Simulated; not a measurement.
**CH₂AlFO: inputs that go wrong**

Aim: try 3 inputs for CH₂AlFO as typed, read how each ends, and find what has to change.

Computed with an electronic-structure code, Gaussian basis. Level: the settings change from run to run.

### Step 1. The geometry

The geometry comes from an earlier relaxation with PBE0-D4 in a triple-zeta def2 set; it is a stationary point.

6 atoms, charge 0, spin multiplicity 1.

Atoms are counted from 1 here; the program's logs count them from 0.

Bond lengths: F1–C2 1.372 Å, C2–O3 1.422 Å, C2–Al4 1.898 Å, C2–H5 1.091 Å, O3–Al4 1.723 Å, Al4–H6 1.568 Å. Angles: F1–C2–O3 111.6°, F1–C2–Al4 121.0°, F1–C2–H5 107.3°, O3–C2–Al4 60.5°, O3–C2–H5 113.2°, Al4–C2–H5 130.3°, C2–O3–Al4 73.6°, C2–Al4–O3 45.9°, C2–Al4–H6 176.4°, O3–Al4–H6 136.9°.

### Step 2. Input 1

in.yaml

```yaml
crystal:
  periodic: [false, false, false]
  atoms:
    - {symbol: F, position_ang: [0.791734, -0.939645, 1.414545]}
    - {symbol: C, position_ang: [0.724761, -0.236132, 0.238809]}
    - {symbol: O, position_ang: [-0.160074, -0.851260, -0.689279]}
    - {symbol: Al, position_ang: [-0.867168, 0.663071, -0.271690]}
    - {symbol: H, position_ang: [1.743403, -0.137028, -0.139451]}
    - {symbol: H, position_ang: [-2.190657, 1.436994, -0.599034]}
basis:
  gaussian: {orbitals: ANO-RCC-VTZP}
magnetization: {spin_polarized: true, initial_magnetization: 1}
hamiltonian: {xc: {name: B97}}
```

Started as:

```sh
$ dft run in.yaml --threads 2 --pin off --events-out ev --progress --plain --max-ram 4352MiB
```

The program printed:

```text
Error: a molecule whose nuclei and cores have a total charge of 38 cannot have a net charge of 0 together with 1 unpaired electrons
```

Wall time 0.05 s (2 threads of Arm Neoverse V1, shared host).

Diagnosis: The program refused the input. The number of unpaired electrons doesn't fit the electron count. Cure: make charge and initial_magnetization agree: an even electron count takes an even number of unpaired electrons.

### Step 3. Input 2

in.yaml

```yaml
crystal:
  periodic: [false, false, false]
  atoms:
    - {symbol: F, position_ang: [0.554213, -0.657751, 0.848727]}
    - {symbol: C, position_ang: [0.507333, -0.165292, 0.143285]}
    - {symbol: O, position_ang: [-0.096045, -0.595882, -0.482495]}
    - {symbol: Al, position_ang: [-0.607017, 0.397843, -0.163014]}
    - {symbol: H, position_ang: [1.046042, -0.082217, -0.097615]}
    - {symbol: H, position_ang: [-1.533460, 0.862196, -0.419324]}
basis:
  gaussian: {orbitals: def2-TZVP}
hamiltonian: {xc: {name: wB97X}}
accuracy: high
```

Launched as before.

The program printed:

```text
Functional definition: wB97X
  name "wB97X"
  cite "Chai & Head-Gordon, J. Chem. Phys. 128, 084106 (2008) doi:10.1063/1.2834918"
  cite "Becke, J. Chem. Phys. 107, 8554 (1997) doi:10.1063/1.475007"
  parameter omega = 0.3/bohr
  parameter cx = 0.157706
  parameter cx1 = 0.726479
  parameter cx2 = 1.04760
  parameter cx3 = -5.70635
  parameter cx4 = 13.2794
  parameter css1 = -4.33879
  parameter css2 = 18.2308
  parameter css3 = -31.7430
  parameter css4 = 17.2901
  parameter cos1 = 2.37031
  parameter cos2 = -11.3995
  parameter cos3 = 6.58405
  parameter cos4 = -3.78132
  # The coefficients of nought are those of the uniform gas.
  exchange = spin_sum(e_x_unif_sr(omega)*poly(b97_u_x, 1 - cx, cx1, cx2, cx3, cx4)) + cx*exact_x_sr(omega)
      + exact_x_lr(omega)
  correlation = spin_sum(e_c_pw_same_spin*poly(b97_u_same, 1, css1, css2, css3, css4))
      + integral(e_c_pw_opposite_spin*poly(b97_u_opposite, 1, cos1, cos2, cos3, cos4))
2394 factors; integrals over basis functions are off by at most 3.4e-9 eV
290 factors; integrals over basis functions are off by at most 1.6e-9 eV
mean field evaluation 1: about -12345.2007 eV, gradient 1.1e2 eV
mean field evaluation 2: about -12332.2122 eV, gradient 1.4e2 eV
mean field evaluation 4: about -12364.2897 eV, gradient 4.0e0 eV
mean field evaluation 8: about -12364.6031 eV, gradient 4.5e-1 eV
mean field evaluation 16: about -12364.6041 eV, gradient 1.3e-3 eV
mean field evaluation 32: about -12364.6041 eV, gradient 4.9e-8 eV
mean field -12364.60409691 eV, -454.3908195319 hartree, gradient 4.9e-8 eV, S^2 0.000000; 0 other end points of the search recorded, 0 dependent functions left out
reference -12364.60409399 eV, -454.3908194243 hartree; 19, 19 occupied and 123, 123 virtual orbitals, 2394 factors
Total energy: -12364.60409399 eV, -454.3908194243 hartree
```

Wall time 27 s (2 threads of Arm Neoverse V1, shared host); peak memory 0.73 GiB.

Diagnosis: It ended without an error, which proves nothing about the input. The geometry is squeezed well below its size. The shortest distance is 0.60 Å (C2–H5), against 1.09 Å in the relaxed molecule. Its energy is no property of the relaxed molecule. Cure: use the relaxed coordinates.

### Step 4. Input 3

in.yaml

```yaml
crystal:
  periodic: [false, false, false]
  atoms:
    - {symbol: F, position_ang: [0.773493, -0.864756, 1.387792]}
    - {symbol: C, position_ang: [0.736932, -0.382915, 0.178712]}
    - {symbol: O, position_ang: [-0.076179, -0.733301, -0.765194]}
    - {symbol: Al, position_ang: [-0.799452, 0.606992, -0.370398]}
    - {symbol: H, position_ang: [1.756723, -0.059346, -0.086696]}
    - {symbol: H, position_ang: [-2.257675, 1.427383, -0.634134]}
basis:
  gaussian: {orbitals: STO-3G}
hamiltonian: {xc: {name: HF}}
correlation: {method: mp2, frozen_orbitals: {F: 9}}
scf: {lower_state_search: light}
output: {forces: true}
```

Same command.

The program printed:

```text
Functional definition: HF
  name "HF"
  cite "Fock, Z. Phys. 61, 126 (1930) doi:10.1007/BF01340294"
  parent pbe
  exchange = exact_x
  correlation = 0
Error: "frozen_orbitals" has no count for C
```

Wall time 0.05 s (2 threads of Arm Neoverse V1, shared host).

Diagnosis: Refused before any calculation. Frozen orbitals are typed for one element alone, and the program wants a count for each. Its coordinates are also moved off the relaxed structure. To mend it, leave frozen_orbitals out, or give every element a count that its core really has.

### Step 5. How the tries ended

```
input             level      ended                                                                                    cause    time
    1  B97/ANO-RCC-VTZP    refused                          the number of unpaired electrons doesn't fit the electron count  0.05 s
    2   wB97X/def2-TZVP  converged                                             the geometry is squeezed well below its size    27 s
    3        MP2/STO-3G    refused  frozen orbitals are typed for one element alone, and the program wants a count for each  0.05 s
```

2 refused, 1 converged. A refusal costs next to no computing time. The dangerous case is the input that converges on a wrong geometry, charge, spin, basis or grid: often only a look at the input shows it.
